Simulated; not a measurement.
# MnNiO3: relaxation and properties, part 3 of 4

The task, for MnNiO3: find the equilibrium cell and compare with the cell as listed.

DFT PBE, scalar-relativistic, plane waves, PAW. Earlier steps stand in the parts before.

## 4. Back to the database's cell

Input file input.yaml:

```yaml
crystal:
  lattice:
    - [2.4549767645, 1.4173814958, 4.5270045754]
    - [-2.4549767645, 1.4173814958, 4.5270045754]
    - [0.0, -2.8347629916, 4.5270045754]
  atoms:
    - { symbol: Mn, position: [0.15711607, 0.15711607, 0.15711607], spin: 2.48 }
    - { symbol: Mn, position: [0.84288393, 0.84288393, 0.84288393], spin: 2.48 }
    - { symbol: Ni, position: [0.35272129, 0.35272129, 0.35272129], spin: -1.5 }
    - { symbol: Ni, position: [0.64727871, 0.64727871, 0.64727871], spin: -1.5 }
    - { symbol: O, position: [0.22897412, 0.9459582, 0.5609324] }
    - { symbol: O, position: [0.5609324, 0.22897412, 0.9459582] }
    - { symbol: O, position: [0.9459582, 0.5609324, 0.22897412] }
    - { symbol: O, position: [0.77102588, 0.0540418, 0.4390676] }
    - { symbol: O, position: [0.0540418, 0.4390676, 0.77102588] }
    - { symbol: O, position: [0.4390676, 0.77102588, 0.0540418] }
basis:
  ecutwfc: 420
kpoints:
  mp_grid: { grid: [6, 6, 6] }
hamiltonian:
  xc: pbe
scf:
  occupations: { method: gaussian, width: 0.01 }
output:
  forces: true
  stress: true
  eigenvalues: true
  populations: true
magnetization:
  spin_polarized: true
```

On the command line:

```bash
$ dft run input.yaml --threads 2 --pin off --max-ram 5120MiB --backend cpu --events-out ev --progress --plain --runs-dir out
```

The program printed:

```text
[... 46 lines left out ...]
SCF 1 converged in 14 iterations: F = -22880.390506 eV  dr2 = 2.83e-8
SCF converged after 14 iterations
Magnetization: 2.0000 μB (52.0000 up, 50.0000 down)
Absolute magnetization: 8.6307 μB (∫|ρ↑−ρ↓|, with the PAW one-centre terms)
Spin contamination: 3.2404 ħ² per cell (⟨S²⟩ above its minimum at these occupations)
Per-site moments (μB) at R_I (Å): [(2.260003860668113, 0.7816345693371579), (2.2600038606681143, 0.7816345693371582), (-1.3653365261205188, 0.8222441109459195), (-1.3653365261205195, 0.8222441109459194), (-0.07093519858891004, 0.7816345693371584), (-0.07093519858890986, 0.7816345693371582), (-0.07093519858891009, 0.7816345693371582), (-0.07093519858891038, 0.781634569337158), (-0.07093519858890997, 0.7816345693371579), (-0.07093519858891013, 0.7816345693371579)]
Free energy (F): -22880.390506 eV
Harris-Foulkes:  -22880.390506 eV  (|F-HF|=2.51e-8)
Internal energy: -22880.390506 eV  (E = F + TS)
E sigma→0 (E₀):  -22880.390506 eV
Fermi energy:    11.969697 eV
--- Per-component energies (eV) ---
  E_band       = -1306.622850
  E_kinetic    = 2202.379038
  E_local      = -14221.198270  (includes V_loc(G=0)·N_el)
  E_nonlocal   = 2046.325655
  E_hartree    = 5789.928586
  E_xc         = -833.599040
  E_vxc        = -1066.816619  (∫ρ·V_xc dr)
  E_paw        = -6801.475682  (= ΣΔE_a)
  E_vpaw       = -1847.183227  (= ΣTr[D̂ρ^β])
  E_aug_tail   = 0.015629  (compensation charges beyond the density's cutoff)
  E_ewald      = -11062.766422
  E_smearing   = -0.000000  (= −TS)
  E_closure    = -0.000000  (closes the sum)
  Σ components = -22880.390506   (vs F -22880.390506, Δ=0.00e0)
--- Forces (eV/Å), atoms counted from 1 ---
  atom   1  Mn     0.00000000    -0.00000000    -0.58311503
  atom   2  Mn    -0.00000000     0.00000000     0.58311503
  atom   3  Ni    -0.00000000     0.00000000     0.37820907
  atom   4  Ni     0.00000000    -0.00000000    -0.37820907
  atom   5  O      0.06992254     0.00572760     0.05847855
  atom   6  O     -0.03992151     0.05769089     0.05847855
  atom   7  O     -0.03000102    -0.06341849     0.05847855
  atom   8  O     -0.06992254    -0.00572760    -0.05847855
  atom   9  O      0.03000102     0.06341849    -0.05847855
  atom  10  O      0.03992151    -0.05769089    -0.05847855
  max |Σ_I F_I| component: 0.00e0 eV/Å
--- Stress (GPa, compression-positive) ---
       -0.234815      -0.000005      -0.000000
        0.000005      -0.234815       0.000000
       -0.000000       0.000000       1.677233
  P = ⅓ Tr σ = 0.4025 GPa (4.025 kbar)
--- Band table (eV; the first three rows and the last of 80) ---
  k-point 0 ↑: bands = ["-90.6109", "-90.6088", "-69.8881", "-69.8738", "-51.0600", "-51.0578", "-51.0320", "-51.0320", "-51.0168", "-51.0168", "-38.6237", "-38.6237", "-38.6143", "-38.5930", "-38.5471", "-38.5471", "-8.1817", "-6.3989", "-6.3743", "-6.3743", "-6.3285", "-6.3285", "4.2214", "5.3059", "5.4210", "5.4210", "5.4283", "5.4283", "6.2591", "6.2591", "6.5741", "6.8986", "6.8986", "7.4208", "8.2285", "8.6542", "8.6542", "9.3214", "9.3551", "9.3551", "9.8069", "9.8937", "9.8937", "10.0451", "10.3582", "10.3582", "10.7177", "10.7177", "11.4482", "11.4482", "11.4575", "11.4629", "12.6282", "12.6282", "12.8252", "12.8252", "14.2264", "14.2264", "14.5519", "14.5519", "16.7927", "20.4475", "22.9012", "23.1577", "23.3619", "23.3619"]
  k-point 1 ↑: bands = ["-90.6108", "-90.6089", "-69.8872", "-69.8746", "-51.0599", "-51.0579", "-51.0322", "-51.0311", "-51.0175", "-51.0165", "-38.6253", "-38.6209", "-38.6119", "-38.5945", "-38.5508", "-38.5455", "-8.0657", "-6.4954", "-6.4147", "-6.3905", "-6.3474", "-6.3162", "4.3482", "5.0820", "5.2247", "5.4057", "5.5374", "5.6652", "6.3214", "6.3677", "6.4242", "6.8592", "7.0713", "7.8430", "8.0558", "8.5929", "8.6629", "8.9129", "9.1114", "9.3443", "9.7402", "9.9426", "10.0008", "10.0404", "10.3677", "10.4205", "10.7855", "10.8584", "11.2696", "11.4150", "11.4326", "11.5024", "12.6726", "12.7132", "12.8659", "12.9981", "14.0894", "14.1537", "14.3797", "14.4445", "17.3089", "20.8146", "22.2311", "22.6834", "22.8895", "23.5112"]
  k-point 2 ↑: bands = ["-90.6105", "-90.6093", "-69.8851", "-69.8768", "-51.0596", "-51.0583", "-51.0327", "-51.0291", "-51.0194", "-51.0160", "-38.6282", "-38.6152", "-38.6051", "-38.5982", "-38.5598", "-38.5426", "-7.7470", "-6.8120", "-6.4777", "-6.4227", "-6.3492", "-6.3107", "4.5477", "4.9401", "5.1710", "5.4035", "5.6493", "5.8283", "6.2206", "6.5352", "6.6463", "6.8494", "7.3065", "7.7395", "8.0661", "8.3046", "8.3876", "8.6093", "8.9239", "9.2306", "9.6784", "9.8253", "10.1757", "10.2710", "10.4178", "10.6529", "10.9364", "10.9715", "11.1074", "11.3186", "11.3414", "11.4230", "12.8750", "12.9420", "13.0672", "13.3447", "13.7225", "13.9049", "14.0341", "14.1840", "18.5033", "20.8220", "21.7265", "22.1345", "22.4933", "23.4864"]
  k-point 39 ↓: bands = ["-92.4081", "-92.4061", "-66.9908", "-66.9747", "-52.8229", "-52.8208", "-52.7744", "-52.7744", "-52.7607", "-52.7607", "-35.8208", "-35.8208", "-35.7703", "-35.7426", "-35.7320", "-35.7320", "-7.7167", "-7.1920", "-6.4689", "-6.4689", "-6.4475", "-6.4475", "5.4925", "5.6479", "5.6872", "5.6872", "5.7506", "5.7506", "6.3229", "6.3229", "6.5694", "6.6445", "6.7751", "6.7751", "8.1680", "8.4624", "8.4624", "8.5741", "8.5741", "8.5973", "10.0681", "10.0681", "10.3030", "10.3030", "10.3219", "10.3997", "11.0607", "11.0607", "11.2466", "11.2466", "12.8973", "13.0426", "13.0426", "13.1758", "13.4912", "13.4912", "14.6160", "14.6160", "15.0473", "15.0473", "19.0057", "19.5068", "22.3555", "23.5258", "23.6369", "23.6369"]
--- Löwdin populations: 10 sites ---
  site symbol       q [e]    m [muB]
     0     Mn     13.7134     2.5592
     1     Mn     13.7134     2.5592
     2     Ni     16.8627    -1.3332
     3     Ni     16.8627    -1.3332
     4      O      6.7413    -0.0817
     5      O      6.7413    -0.0817
     6      O      6.7413    -0.0817
     7      O      6.7413    -0.0817
     8      O      6.7413    -0.0817
     9      O      6.7413    -0.0817
  spilling = 0.003919 (of n_electrons = 102.000000)
```

Wall time 26 s (2 threads of Arm Neoverse V2, shared host); peak memory 0.69 GiB.

Site by site:

```
atom  moment in the atom's sphere (μB)  Löwdin electrons
 Mn1                              2.26             13.71
 Mn2                              2.26             13.71
 Ni3                             -1.37             16.86
 Ni4                             -1.37             16.86
  O5                             -0.07              6.74
  O6                             -0.07              6.74
  O7                             -0.07              6.74
  O8                             -0.07              6.74
  O9                             -0.07              6.74
 O10                             -0.07              6.74
```

The Löwdin counts miss 0.40 of the 102 electrons, which the atomic orbitals do not span, so they are no charges.

(Continued in part 4 of 4.)
